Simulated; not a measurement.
# BaTiO3: symmetry broken, then relaxed, part 3 of 3

Aim: for BaTiO3, relax the cell and disturb the structure and relax it again.

DFT r2SCAN, scalar-relativistic, plane waves, PAW.

## (4) The undisturbed cell

input.yaml

```yaml
crystal:
  lattice:
    - [3.9723167996, 0.0, 0.0]
    - [0.0, 3.9723167996, 0.0]
    - [0.0, 0.0, 4.1123825565]
  atoms:
    - { symbol: Ba, position: [0.0, 0.0, 0.9926109048] }
    - { symbol: Ti, position: [0.5, 0.5, 0.4745255192] }
    - { symbol: O, position: [0.5, 0.5, 0.0315737038] }
    - { symbol: O, position: [0.5, 0.0, 0.5146449361] }
    - { symbol: O, position: [0.0, 0.5, 0.5146449361] }
basis:
  ecutwfc: 500
kpoints:
  mp_grid: { grid: [6, 6, 6] }
hamiltonian:
  xc: r2scan
scf:
  occupations: { method: gaussian, width: 0.05 }
output:
  forces: true
  stress: true
  eigenvalues: true
```

Started as:

```sh
> dft run input.yaml --threads 1 --pin off --max-ram 2560MiB --backend cpu --events-out ev --progress --plain --runs-dir out
```

Log:

```text
Warning: RAYON_NUM_THREADS=1 ignored (pool sized by the plan → 1); use --threads N
Engine: dft, x86_64-unknown-linux-gnu
Pseudopotentials: kind: paw
Pseudopotential: Ba, paw, valence charge 10, recommended cutoff 500 eV (meta_gga), Ba.paw
Pseudopotential: Ti, paw, valence charge 12, recommended cutoff 500 eV (meta_gga), Ti.paw
Pseudopotential: O, paw, valence charge 6, recommended cutoff 500 eV (meta_gga), O.paw
Functional definition: r2SCAN
  parameter k0 = 0.174
  parameter k1 = 0.065
  parameter a1 = 4.9479
  exchange = r2scan_x(k0 = k0, k1 = k1, a1 = a1)
  correlation = r2scan_c
Crystal: 5 atoms, lattice volume = 64.891 Å³
Basis set: ecut = 500 eV, 1655 PW (Γ), exchange–correlation on 120×120×120 points (64 copies of the dense FFT grid, shifted against one another)
Bands: 25, of which v1, the nominal top of the filled ones, is band 20 counted from 1 (19 counted from 0)
Symmetry: 8 space group operations
Space group: P4mm (ITA 99), of the structure as read, at distance tolerance 4.0e-5 Å
k-points: 40 of 216 (time reversal used)
Non-local potential: Ba, projectors of the file, l = 0: 3, l = 1: 2, l = 2: 2, l = 3: 2
Non-local potential: Ti, projectors of the file, l = 0: 3, l = 1: 2, l = 2: 3, l = 3: 1
Non-local potential: O, projectors of the file, l = 0: 2, l = 1: 2, l = 2: 1
PAW form: soft (Blöchl's): semilocal exchange-correlation on the pseudo side does not see the compensation charge
PAW frozen core: Ba, regenerated for the run's functional (the file was generated under x = pbe(κ = 0.804, μ = 0.2195149727645171), c = pbe(β = 0.06672455060314922))
PAW frozen core: Ti, regenerated for the run's functional (the file was generated under x = pbe(κ = 0.804, μ = 0.2195149727645171), c = pbe(β = 0.06672455060314922))
PAW frozen core: O, regenerated for the run's functional (the file was generated under x = pbe(κ = 0.804, μ = 0.2195149727645171), c = pbe(β = 0.06672455060314922))
PAW one-centre angular grid: Ba, 302 points (default); XC on 160 Gauss nodes
PAW one-centre angular grid: Ti, 590 points (default); XC on 160 Gauss nodes
PAW one-centre angular grid: O, 302 points (default); XC on 160 Gauss nodes
Initial density: superposition of atomic densities (neutral atoms: chi_scale 0, normalization atom), corrected by the library's trained network
Initial wavefunctions: pseudopotential atomic-orbital guess
Functional: x = r2scan, c = r2scan; τ floored in thin density (d = 2e-4 eV/Å³)
SCF iter   1: F=—  HF=-10183.729740 eV  |F-HF|=—  |Δ(HF+E_count)|=         —  Δρ=2.10e-2  dr2=3.59e-1  dr2_τ=2.44e-1  ethr=1.77e-3  ⟨swp⟩=6.0  Hψ=5027  notcnv=0
preconditioner: auto → Resta (q_TF=auto, 2.517 Å⁻¹)  ε∞=4.9  [insulator: Δε(μ)=2.729 eV  Ē_g=13.125 eV  σ=0.050 eV  W_gap=1.00  n_scr=18 (ndim 8)  ℏωp=26.1 eV  f_vac=0.000  D(μ)=0.00/eV (n_scr^D=0)  ε∞_Penn≈4.9]
SCF iter   2: F=—  HF=-10183.834646 eV  |F-HF|=—  |Δ(HF+E_count)|=   1.05e-1  Δρ=1.09e-2  dr2=4.75e-2  dr2_τ=1.96e-2  ethr=8.98e-4  ⟨swp⟩=3.5  Hψ=2196  notcnv=0  defer=40
SCF iter   3: F=—  HF=-10183.828261 eV  |F-HF|=—  |Δ(HF+E_count)|=   6.39e-3  Δρ=3.57e-3  dr2=5.53e-3  dr2_τ=4.26e-4  ethr=1.19e-4  ⟨swp⟩=2.0  Hψ=1480  notcnv=0
automatic band count: iteration 3 solves 24 bands in place of 25: the levels show a gap, and the empty bands left out lie too high to hold charge; the band table lists the bands solved (type scf.n_extra_bands for more)
SCF iter   4: F=—  HF=-10183.827538 eV  |F-HF|=—  |Δ(HF+E_count)|=   7.23e-4  Δρ=1.48e-3  dr2=9.80e-4  dr2_τ=1.62e-4  ethr=1.38e-5  ⟨swp⟩=2.0  Hψ=1744  notcnv=0
SCF iter   5: F=—  HF=-10183.827404 eV  |F-HF|=—  |Δ(HF+E_count)|=   1.34e-4  Δρ=3.52e-4  dr2=6.05e-5  dr2_τ=6.47e-6  ethr=2.45e-6  ⟨swp⟩=2.1  Hψ=1390  notcnv=0
SCF iter   6: F=—  HF=-10183.827399 eV  |F-HF|=—  |Δ(HF+E_count)|=   4.89e-6  Δρ=1.63e-4  dr2=1.47e-5  dr2_τ=2.38e-6  ethr=1.51e-7  ⟨swp⟩=2.0  Hψ=1534  notcnv=0
SCF iter   7: F=—  HF=-10183.827398 eV  |F-HF|=—  |Δ(HF+E_count)|=   1.28e-6  Δρ=5.19e-5  dr2=1.90e-6  dr2_τ=9.99e-8  ethr=3.68e-8  ⟨swp⟩=2.0  Hψ=1369  notcnv=0
SCF iter   8: F=—  HF=-10183.827398 eV  |F-HF|=—  |Δ(HF+E_count)|=   2.32e-8  Δρ=1.76e-5  dr2=2.30e-7  dr2_τ=1.43e-8  ethr=4.74e-9  ⟨swp⟩=2.3  Hψ=1541  notcnv=0
SCF iter   9: F=-10183.827398 eV  HF=-10183.827398 eV  |F-HF|=1.16e-8  |Δ(HF+E_count)|=   2.99e-8  Δρ=4.42e-6  dr2=1.38e-8  dr2_τ=2.43e-10  ethr=2.50e-10  ⟨swp⟩=4.0  Hψ=3120  notcnv=0
SCF 1 converged in 9 iterations: F = -10183.827398 eV  dr2 = 1.38e-8
SCF converged after 9 iterations
Free energy (F): -10183.827398 eV
Harris-Foulkes:  -10183.827398 eV  (|F-HF|=1.16e-8)
Internal energy: -10183.827398 eV  (E = F + TS)
E sigma→0 (E₀):  -10183.827398 eV
Fermi energy:    11.105025 eV
--- Per-component energies (eV) ---
  E_band       = -179.952995
  E_kinetic    = 974.110391
  E_local      = -2131.003155  (includes V_loc(G=0)·N_el)
  E_nonlocal   = 199.710277
  E_hartree    = 832.968281
  E_xc         = -475.300535
  E_vxc        = -604.304604  (∫ρ·V_xc dr)
  E_paw        = -6785.200114  (= ΣΔE_a)
  E_vpaw       = -321.238308  (= ΣTr[D̂ρ^β])
  E_aug_tail   = 0.003136  (compensation charges beyond the density's cutoff)
  E_vtau       = 36.832626  (kinetic-family band-sum trace: ∫τ·v_τ [+ j·A + Jᵃ·Aᵃ] dr)
  E_ewald      = -2798.836814
  E_core_change = -0.278864  (= ΣΔE_core)
  E_smearing   = -0.000000  (= −TS)
  E_closure    = -0.000000  (closes the sum)
  Σ components = -10183.827398   (vs F -10183.827398, Δ=0.00e0)
--- Forces (eV/Å), atoms counted from 1 ---
  atom   1  Ba     0.00000000     0.00000000     0.00004535
  atom   2  Ti    -0.00000000     0.00000000    -0.00167094
  atom   3  O     -0.00000000     0.00000000     0.00103199
  atom   4  O      0.00000000     0.00000000     0.00049026
  atom   5  O      0.00000000     0.00000000     0.00049026
  max |Σ_I F_I| component: 3.87e-4 eV/Å
--- Stress (GPa, compression-positive) ---
       -0.003963       0.000000      -0.000000
        0.000000      -0.003963       0.000000
       -0.000000       0.000000       0.006392
  P = ⅓ Tr σ = -0.0005 GPa (-0.005 kbar)
--- Band table (eV; the first three rows and the last of 40) ---
  k-point 0: bands = ["-48.7955", "-24.0564", "-23.9361", "-23.9361", "-15.5512", "-7.9677", "-7.4078", "-7.2814", "-0.3567", "-0.3002", "-0.3002", "7.4536", "7.5521", "7.5521", "8.3720", "8.3720", "8.6564", "9.2979", "9.5181", "9.5181", "12.2193", "12.7017", "12.7017", "14.4370"]
  k-point 1: bands = ["-48.7953", "-24.0667", "-23.9357", "-23.9357", "-15.5253", "-7.9815", "-7.3977", "-7.2755", "-0.2681", "-0.2681", "-0.2421", "7.0256", "7.4721", "7.4721", "8.1945", "8.1945", "8.4758", "8.8889", "9.4558", "9.4558", "12.2451", "13.0152", "13.0152", "14.4339"]
  k-point 2: bands = ["-48.7950", "-24.0874", "-23.9350", "-23.9350", "-15.4724", "-8.0828", "-7.2912", "-7.2637", "-0.2019", "-0.2019", "-0.0134", "6.2250", "7.2608", "7.2608", "7.9542", "7.9542", "8.1546", "8.2590", "9.3277", "9.3277", "12.2979", "13.6087", "13.6087", "14.4324"]
  k-point 39: bands = ["-48.7928", "-24.0911", "-23.9924", "-23.9924", "-15.2803", "-7.2936", "-7.0364", "-7.0364", "-1.0598", "-1.0598", "-0.8986", "5.4184", "6.0250", "6.0640", "7.3734", "7.4481", "7.4481", "9.6452", "9.6452", "9.9907", "14.4976", "14.4976", "14.5747", "16.9023"]
```

Wall time 14 s (1 thread of Intel Xeon Platinum 8259CL at 2.50GHz (Skylake/Cascade Lake), shared host); peak memory 0.52 GiB.

The reference gives a free energy of -10183.8274 eV, pressure 0.00 GPa, largest force 0.002 eV/Å and gap on the mesh 2.23 eV.

## (5) The disturbance

Atom 4 moved 1.20 Å. Displacements in the unstrained cell, with the mean shift removed:

| atom | ux (Å) | uy (Å) | uz (Å) |
| --- | --- | --- | --- |
| Ba1 | -0.157 | -0.050 | -0.174 |
| Ti2 | -0.157 | -0.050 | -0.174 |
| O3 | -0.157 | -0.050 | -0.174 |
| O4 | 0.629 | 0.202 | 0.697 |
| O5 | -0.157 | -0.050 | -0.174 |

## (6) Single point of the disturbed structure

input.yaml

```yaml
crystal:
  lattice:
    - [3.9723167996, 0.0, 0.0]
    - [0.0, 3.9723167996, 0.0]
    - [0.0, 0.0, 4.1123825565]
  atoms:
    - { symbol: Ba, position: [-0.0395599019, -0.0127033164, 0.9502415379] }
    - { symbol: Ti, position: [0.4604400981, 0.4872966836, 0.4321561523] }
    - { symbol: O, position: [0.4604400981, 0.4872966836, -0.0107956631] }
    - { symbol: O, position: [0.6582396077, 0.0508132656, 0.6841224038] }
    - { symbol: O, position: [-0.0395599019, 0.4872966836, 0.4722755692] }
basis:
  ecutwfc: 500
kpoints:
  mp_grid: { grid: [6, 6, 6] }
hamiltonian:
  xc: r2scan
scf:
  occupations: { method: gaussian, width: 0.05 }
output:
  forces: true
  stress: true
  eigenvalues: true
  write_density: true
  write_potential: true
  elf: true
  volumetric_format: npy
```

Started as:

```sh
> dft run input.yaml --threads 1 --pin off --max-ram 2560MiB --backend cpu --events-out ev --progress --plain --runs-dir out
```

Log, cut to the lines that bear on the results:

```text
Warning: RAYON_NUM_THREADS=1 ignored (pool sized by the plan → 1); use --threads N
[...]
[... 5 set-up lines as earlier in the session ...]
[...]
Crystal: 5 atoms, lattice volume = 64.891 Å³
[...]
  atom   2  Ti     0.53648723    -0.52906443     0.31450208
  atom   3  O     -0.31437054     0.87474229     2.53859247
  atom   4  O    -15.86314912     0.69229962   -14.82234055
  atom   5  O      1.98515732     1.21289254    -0.72241032
[...]
--- Stress (GPa, compression-positive) ---
       35.818567      -4.726214      26.697074
       -4.725866      19.537556      -4.197751
       26.697755      -4.198220      28.675501
  P = ⅓ Tr σ = 28.0105 GPa (280.105 kbar)
--- Band table (eV; the first three rows and the last of 112) ---
[... band rows left out ...]
[...]
```

Wall time 69 s (1 thread of Intel Xeon Platinum 8259CL at 2.50GHz (Skylake/Cascade Lake), shared host); peak memory 0.59 GiB.

Density in a lattice plane of the grid's cell (edges 3.97 and 4.11 Å, at 0.487 of the third edge), which holds Ti and O.

Ten even steps from ' ' (0.04 e/Å³) to '@' (9.68 e/Å³):
```
              ..::==**##**==::..                
                ..--======--..                  
                  ....::::..                    
                                                
                                                
                                                
..                                            ..
::....            ..::::::..            ....::::
==--::..        ::--++++++--::..      ..::--==++
**==--..      ..--**##%%%%**==::      ..::==**##
**++--..      ::++##@@@@@@%%++::..    ..--==**##
++--::..      ::==##@@@@@@##++::..    ..::--==++
::::..        ..--++######++--..        ....::--
..              ..::--====::..              ....
                  ..........                    
                      ....                      
                  ..........                    
                ..::------::..                  
              ..::==++**++==::..                
              ..--++**####++--..                
```
Columns run along the first of these edges and rows up along the second, over one cell in 24 and 20 even steps from the bottom left corner. Atoms in the plane (fractional): Ti at (0.46, 0.43), O at (0.46, 0.99), O at (0.96, 0.47).

ELF in the same plane.

Values, 12 rows by 12 columns:
```
0.01 0.03 0.24 0.72 0.83 0.72 0.70 0.83 0.71 0.24 0.03 0.01
0.05 0.03 0.10 0.46 0.76 0.83 0.83 0.75 0.45 0.08 0.03 0.04
0.34 0.19 0.07 0.11 0.33 0.45 0.44 0.30 0.10 0.05 0.18 0.33
0.78 0.66 0.31 0.06 0.06 0.12 0.12 0.06 0.06 0.25 0.65 0.78
0.80 0.81 0.54 0.08 0.39 0.66 0.67 0.40 0.12 0.52 0.81 0.81
0.49 0.78 0.57 0.18 0.59 0.40 0.37 0.60 0.26 0.57 0.80 0.54
0.59 0.79 0.51 0.24 0.61 0.17 0.11 0.61 0.32 0.49 0.81 0.62
0.83 0.78 0.38 0.13 0.56 0.56 0.54 0.57 0.18 0.35 0.78 0.83
0.66 0.47 0.16 0.07 0.18 0.31 0.32 0.18 0.08 0.13 0.46 0.65
0.19 0.10 0.09 0.32 0.52 0.57 0.57 0.52 0.33 0.08 0.10 0.18
0.02 0.03 0.21 0.67 0.81 0.73 0.72 0.81 0.67 0.22 0.04 0.02
0.01 0.04 0.31 0.76 0.80 0.46 0.41 0.79 0.76 0.33 0.05 0.01
```
Columns run along the first of these edges and rows up along the second, over one cell in 12 and 12 even steps from the bottom left corner. Atoms in the plane (fractional): Ti at (0.46, 0.43), O at (0.46, 0.99), O at (0.96, 0.47).

Both are smooth fields of the valence electrons: close to the nuclei they are not physical.

Outside the cores ELF peaks at 0.86 beside O, off the lines to its neighbours, 0.6 Å from O; 0.84 in the shell around O, 0.6 Å from O.

## (7) Summary of results

What follows sums up all 3 parts. Changes of volume or cell count from the first structure of part 1.

| quantity | value |
| --- | --- |
| relaxed cell | a = 3.972 Å, b = 3.972 Å, c = 4.112 Å, α = 90.00°, β = 90.00°, γ = 90.00° |
| space group (0.01 Å) | P4mm (No. 99) |
| volume | 12.98 Å³/atom |
| formation energy (elements from runs with the same settings, not shown) | -3.41 eV/atom |
| atom 4 moved 1.20 A | converged, pressure 28.0 GPa, gap on the mesh 0.39 eV |

What this shows: Relaxation raised the volume by 0.9 %. The shape changed too: the edges of the input's cell moved by -0.7, -0.7, +2.3 %. Measured lattice constant a of BaTiO3: 3.9905 Å (300 K; “X-ray diffractometry for the structure determination of a submicrometre single powder grain”, 2009, pmc:2678016). This calculation gives 3.972 Å (-0.5 %). That is the cell relaxed with r2SCAN, without thermal expansion or zero-point motion. The session ran out of time before the planned runs were done. Where forces pass 15 eV/Å atoms stand far too close, the PAW spheres overlap strongly and those numbers are rough.

These are semilocal Kohn-Sham gaps, which aren't the measured quantity. Such gaps usually fall short of the measured ones.
